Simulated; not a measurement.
# GePt3: how settings move the results

This session on GePt3 sets out to sweep the k-point mesh shifted by half a step.

Computed with an electronic-structure code (DFT PBE, scalar-relativistic, plane waves, PAW, unless a step's input says otherwise).

1 further run of the same task is left out (it didn't finish). Runs told in other sessions of the task aren't counted.

## Step 1: Starting point

The structure is monoclinic, space group C2/m (No. 12). The conventional cell has a = 7.830 Å, b = 7.825 Å, c = 5.588 Å, α = 90.00°, β = 134.36°, γ = 90.00°. Ge (site symmetry m) has 8 Pt at 2.49 to 2.78 Å in its first shell of neighbours. Pt (site symmetry 2) has 4 Ge at 2.76 to 2.78 Å and 8 Pt at 2.83 to 2.84 Å in its first shell of neighbours. Around Pt (site symmetry m) lie 2 Ge at 2.49 to 2.50 Å and 8 Pt at 2.83 to 2.84 Å. Pt (site symmetry 2) has 2 Ge at 2.50 Å and 8 Pt at 2.83 to 2.84 Å in its first shell of neighbours.

Cell or atoms stand a little off a more symmetric structure (I4/mcm at a tolerance of 0.3 Å), so results at this geometry aren't those of that ideal crystal.

As a file:

```cif
data_structure
_symmetry_space_group_name_H-M 'P 1'
_symmetry_Int_Tables_number 1
_cell_length_a 5.5349
_cell_length_b 5.5349
_cell_length_c 5.5883
_cell_angle_alpha 119.640
_cell_angle_beta 119.640
_cell_angle_gamma 89.960
_cell_volume 122.40
loop_
_atom_site_label
_atom_site_type_symbol
_atom_site_fract_x
_atom_site_fract_y
_atom_site_fract_z
_atom_site_occupancy
Ge1 Ge 0.25129 0.25129 0.50012 1
Ge2 Ge 0.74871 0.74871 0.49988 1
Pt1 Pt 0.25080 0.74920 0.50000 1
Pt2 Pt 0.74920 0.25080 0.50000 1
Pt3 Pt 0.69280 0.69280 0.00227 1
Pt4 Pt 0.30720 0.30720 0.99773 1
Pt5 Pt 0.80842 0.19158 0.00000 1
Pt6 Pt 0.19158 0.80842 0.00000 1
```

Source of the structure: the Materials Project (structure only). It is taken as it stands there.

## Step 2: The base run, which the others are set against

input.yaml

```yaml
crystal:
  lattice:
    - [3.9151027335, -3.9123824958, 0.0]
    - [3.9151027335, 3.9123824958, 0.0]
    - [-3.9070935494, 0.0, 3.9954103287]
  atoms:
    - { symbol: Ge, position: [0.25128952, 0.25128952, 0.50011858] }
    - { symbol: Ge, position: [0.74871048, 0.74871048, 0.49988142] }
    - { symbol: Pt, position: [0.25079966, 0.74920034, 0.5] }
    - { symbol: Pt, position: [0.74920034, 0.25079966, 0.5] }
    - { symbol: Pt, position: [0.69280135, 0.69280135, 0.0022675] }
    - { symbol: Pt, position: [0.30719865, 0.30719865, 0.9977325] }
    - { symbol: Pt, position: [0.8084247, 0.1915753, 0.0] }
    - { symbol: Pt, position: [0.1915753, 0.8084247, 0.0] }
basis:
  ecutwfc: 420
kpoints:
  mp_grid: { grid: [8, 8, 10] }
hamiltonian:
  xc: pbe
scf:
  occupations: { method: gaussian, width: 0.1 }
output:
  forces: true
  stress: true
  eigenvalues: true
  populations: true
  write_density: true
  write_potential: true
  elf: true
  volumetric_format: npy
```

It was run beforehand and gave: -10466.3128 eV/atom at zero smearing, pressure 5.23 GPa, largest force 0.174 eV/Å, no gap on the mesh, in 7 SCF cycles and 2 min.

## Step 3: K-point mesh shifted by half a step: 4×4×6

Edit input.yaml of step 2 so:

```diff
@@ -17,3 +17,3 @@
 kpoints:
-  mp_grid: { grid: [8, 8, 10] }
+  mp_grid: { grid: [4, 4, 6], shift: [0.5, 0.5, 0.5] }
 hamiltonian:
@@ -26,6 +26 @@
   eigenvalues: true
-  populations: true
-  write_density: true
-  write_potential: true
-  elf: true
-  volumetric_format: npy
```

Command:

```sh
dft run input.yaml --threads 2 --pin off --max-ram 5120MiB --backend cpu --events-out ev --progress --plain --runs-dir out
```

Output, cut to the lines that bear on the results:

```text
Warning: RAYON_NUM_THREADS=2 ignored (pool sized by the plan → 2); use --threads N
[...]
Pseudopotentials: kind: paw
Pseudopotential: Ge, paw, valence charge 14, recommended cutoff 420 eV (normal), Ge.paw
Pseudopotential: Pt, paw, valence charge 18, recommended cutoff 420 eV (normal), Pt.paw
Functional definition: PBE
[...]
Crystal: 8 atoms, lattice volume = 122.398 Å³
Basis set: ecut = 420 eV, 2429 PW (Γ), exchange–correlation on 80×80×80 points (8 copies of the dense FFT grid, shifted against one another)
Bands: 82, of which v1, the nominal top of the filled ones, is band 68 counted from 1 (67 counted from 0)
Symmetry: 4 space group operations
Space group: C2/m (ITA 12), of the structure as read, at distance tolerance 5.0e-5 Å
k-points: 30 of 96
[...]
SCF iter   1: F=—  HF=-83730.515787 eV  |F-HF|=—  |Δ(HF+E_count)|=         —  Δρ=5.35e-3  dr2=2.35e-2  ethr=1.77e-3  ⟨swp⟩=5.2  Hψ=8162  notcnv=0  defer=62
[...]
SCF iter   7: F=-83730.522694 eV  HF=-83730.522694 eV  |F-HF|=9.01e-9  |Δ(HF+E_count)|=   4.91e-8  Δρ=4.51e-6  dr2=2.66e-8  ethr=7.35e-11  ⟨swp⟩=8.7  Hψ=10252  notcnv=0
[...]
SCF converged after 7 iterations
Free energy (F): -83730.522694 eV
[...]
E sigma→0 (E₀):  -83730.520570 eV
Entropy (-TS):   -0.004247 eV (-0.531 meV/atom)
Fermi energy:    21.137691 eV
[...]
--- Forces (eV/Å), atoms counted from 1 ---
  atom   1  Ge     0.01278395    -0.00000000     0.00154460
  atom   2  Ge    -0.01278395     0.00000000    -0.00154460
  atom   3  Pt     0.00000000    -0.01735573    -0.00000000
  atom   4  Pt    -0.00000000     0.01735573     0.00000000
  atom   5  Pt     0.12973878     0.00000000     0.00725694
  atom   6  Pt    -0.12973878    -0.00000000    -0.00725694
  atom   7  Pt     0.00000000     0.12831294    -0.00000000
  atom   8  Pt    -0.00000000    -0.12831294     0.00000000
[...]
--- Stress (GPa, compression-positive) ---
        4.885285       0.000000      -0.006241
        0.000000       4.784219      -0.000000
       -0.006241      -0.000000       5.891338
  P = ⅓ Tr σ = 5.1869 GPa (51.869 kbar)
--- Band table (eV; the first three rows and the last of 30) ---
[...]
```

Wall time 16 s (2 threads of Intel Xeon at 2.50GHz (Skylake/Cascade Lake), shared host); peak memory 0.6 GiB.

Result: -10466.3151 eV/atom at zero smearing, pressure 5.19 GPa, largest force 0.130 eV/Å and no gap on the mesh.

## Step 4: K-point mesh shifted by half a step: 6×6×6

Edit input.yaml of step 3 so:

```diff
@@ -17,3 +17,3 @@
 kpoints:
-  mp_grid: { grid: [4, 4, 6], shift: [0.5, 0.5, 0.5] }
+  mp_grid: { grid: [6, 6, 6], shift: [0.5, 0.5, 0.5] }
 hamiltonian:
```

Command:

```sh
dft run input.yaml --threads 2 --pin off --max-ram 5120MiB --backend cpu --events-out ev --progress --plain --runs-dir out
```

Output, cut to the lines that bear on the results:

```text
Warning: RAYON_NUM_THREADS=2 ignored (pool sized by the plan → 2); use --threads N
[...]
[... 4 set-up lines as earlier in the session ...]
[...]
Crystal: 8 atoms, lattice volume = 122.398 Å³
Basis set: ecut = 420 eV, 2429 PW (Γ), exchange–correlation on 80×80×80 points (8 copies of the dense FFT grid, shifted against one another)
Bands: 82, of which v1, the nominal top of the filled ones, is band 68 counted from 1 (67 counted from 0)
[... 2 set-up lines as earlier in the session ...]
k-points: 63 of 216
[...]
SCF iter   1: F=—  HF=-83730.498403 eV  |F-HF|=—  |Δ(HF+E_count)|=         —  Δρ=5.00e-3  dr2=1.93e-2  ethr=1.77e-3  ⟨swp⟩=5.1  Hψ=17064  notcnv=0  defer=167
[...]
SCF converged after 7 iterations
Free energy (F): -83730.506211 eV
[...]
E sigma→0 (E₀):  -83730.502608 eV
Entropy (-TS):   -0.007207 eV (-0.901 meV/atom)
Fermi energy:    21.042765 eV
[...]
--- Forces (eV/Å), atoms counted from 1 ---
  atom   1  Ge     0.01133270    -0.00000000     0.00008246
  atom   2  Ge    -0.01133270     0.00000000    -0.00008246
  atom   3  Pt     0.00000000    -0.00823212    -0.00000000
  atom   4  Pt    -0.00000000     0.00823212     0.00000000
  atom   5  Pt     0.15471991     0.00000000     0.00764341
  atom   6  Pt    -0.15471991    -0.00000000    -0.00764341
  atom   7  Pt     0.00000000     0.16040532    -0.00000000
  atom   8  Pt    -0.00000000    -0.16040532     0.00000000
[...]
--- Stress (GPa, compression-positive) ---
        4.901133       0.000000      -0.015862
        0.000000       4.809888      -0.000000
       -0.015862      -0.000000       5.839959
  P = ⅓ Tr σ = 5.1837 GPa (51.837 kbar)
--- Band table (eV; the first three rows and the last of 63) ---
[...]
```

Run time: 32 s. Hardware: 2 threads of Intel Xeon at 2.50GHz (Skylake/Cascade Lake), shared host; peak memory 0.77 GiB.

Result: -10466.3128 eV/atom at zero smearing, pressure 5.18 GPa, largest force 0.160 eV/Å and no gap on the mesh.

## Step 5: K-point mesh shifted by half a step set to 8×8×8

Edit input.yaml of step 4 so:

```diff
@@ -17,3 +17,3 @@
 kpoints:
-  mp_grid: { grid: [6, 6, 6], shift: [0.5, 0.5, 0.5] }
+  mp_grid: { grid: [8, 8, 8], shift: [0.5, 0.5, 0.5] }
 hamiltonian:
```

Command:

```sh
dft run input.yaml --threads 2 --pin off --max-ram 5120MiB --backend cpu --events-out ev --progress --plain --runs-dir out
```

Output, cut to the lines that bear on the results:

```text
Warning: RAYON_NUM_THREADS=2 ignored (pool sized by the plan → 2); use --threads N
[...]
[... 4 set-up lines as earlier in the session ...]
[...]
Crystal: 8 atoms, lattice volume = 122.398 Å³
Basis set: ecut = 420 eV, 2429 PW (Γ), exchange–correlation on 80×80×80 points (8 copies of the dense FFT grid, shifted against one another)
Bands: 82, of which v1, the nominal top of the filled ones, is band 68 counted from 1 (67 counted from 0)
[... 2 set-up lines as earlier in the session ...]
k-points: 144 of 512
[...]
SCF iter   1: F=—  HF=-83730.498364 eV  |F-HF|=—  |Δ(HF+E_count)|=         —  Δρ=4.94e-3  dr2=1.73e-2  ethr=1.77e-3  ⟨swp⟩=5.1  Hψ=39034  notcnv=0  defer=346
[...]
SCF converged after 7 iterations
Free energy (F): -83730.506531 eV
[...]
E sigma→0 (E₀):  -83730.502697 eV
Entropy (-TS):   -0.007668 eV (-0.959 meV/atom)
Fermi energy:    21.039534 eV
[...]
--- Forces (eV/Å), atoms counted from 1 ---
  atom   1  Ge     0.01142992    -0.00000000     0.00368349
  atom   2  Ge    -0.01142992     0.00000000    -0.00368349
  atom   3  Pt     0.00000000    -0.00842580    -0.00000000
  atom   4  Pt    -0.00000000     0.00842580     0.00000000
  atom   5  Pt     0.15573690     0.00000000     0.00722814
  atom   6  Pt    -0.15573690    -0.00000000    -0.00722814
  atom   7  Pt     0.00000000     0.16380133    -0.00000000
  atom   8  Pt    -0.00000000    -0.16380133     0.00000000
[...]
--- Stress (GPa, compression-positive) ---
        4.810466       0.000000      -0.015917
        0.000000       4.889515      -0.000000
       -0.015917      -0.000000       5.949095
  P = ⅓ Tr σ = 5.2164 GPa (52.164 kbar)
--- Band table (eV; the first three rows and the last of 144) ---
[...]
```

Run time: 67 s. Hardware: 2 threads of Intel Xeon at 2.50GHz (Skylake/Cascade Lake), shared host; peak memory 1.2 GiB.

Result: -10466.3128 eV/atom at zero smearing, pressure 5.22 GPa, largest force 0.164 eV/Å and no gap on the mesh.

## Step 6: Summary: the k-point mesh shifted by half a step

ΔE: energy per atom at zero smearing, less that of the base run (8×8×10 mesh through Γ, Gaussian smearing of 0.1 eV). Pressure is positive in compression.

```
shifted mesh  ΔE (meV/atom)  pressure (GPa)  largest change of a force component (eV/Å)  irreducible points  SCF cycles  CPU time
       4×4×6          -2.27            5.19                                       0.045                  30           7      30 s
       6×6×6          -0.03            5.18                                       0.013                  63           7      62 s
       8×8×8          -0.04            5.22                                       0.010                 144           7   2.2 min
```

Times: CPU seconds on a shared machine, a rough guide.

## Step 7: Summary of results

```
                                                 quantity                    value
largest energy shift, k-point mesh shifted by half a step  -2.27 meV/atom at 4×4×6
```

In words: The densest shifted mesh lands 0.04 meV/atom from the base run. The runs treat Pt without spin-orbit coupling.
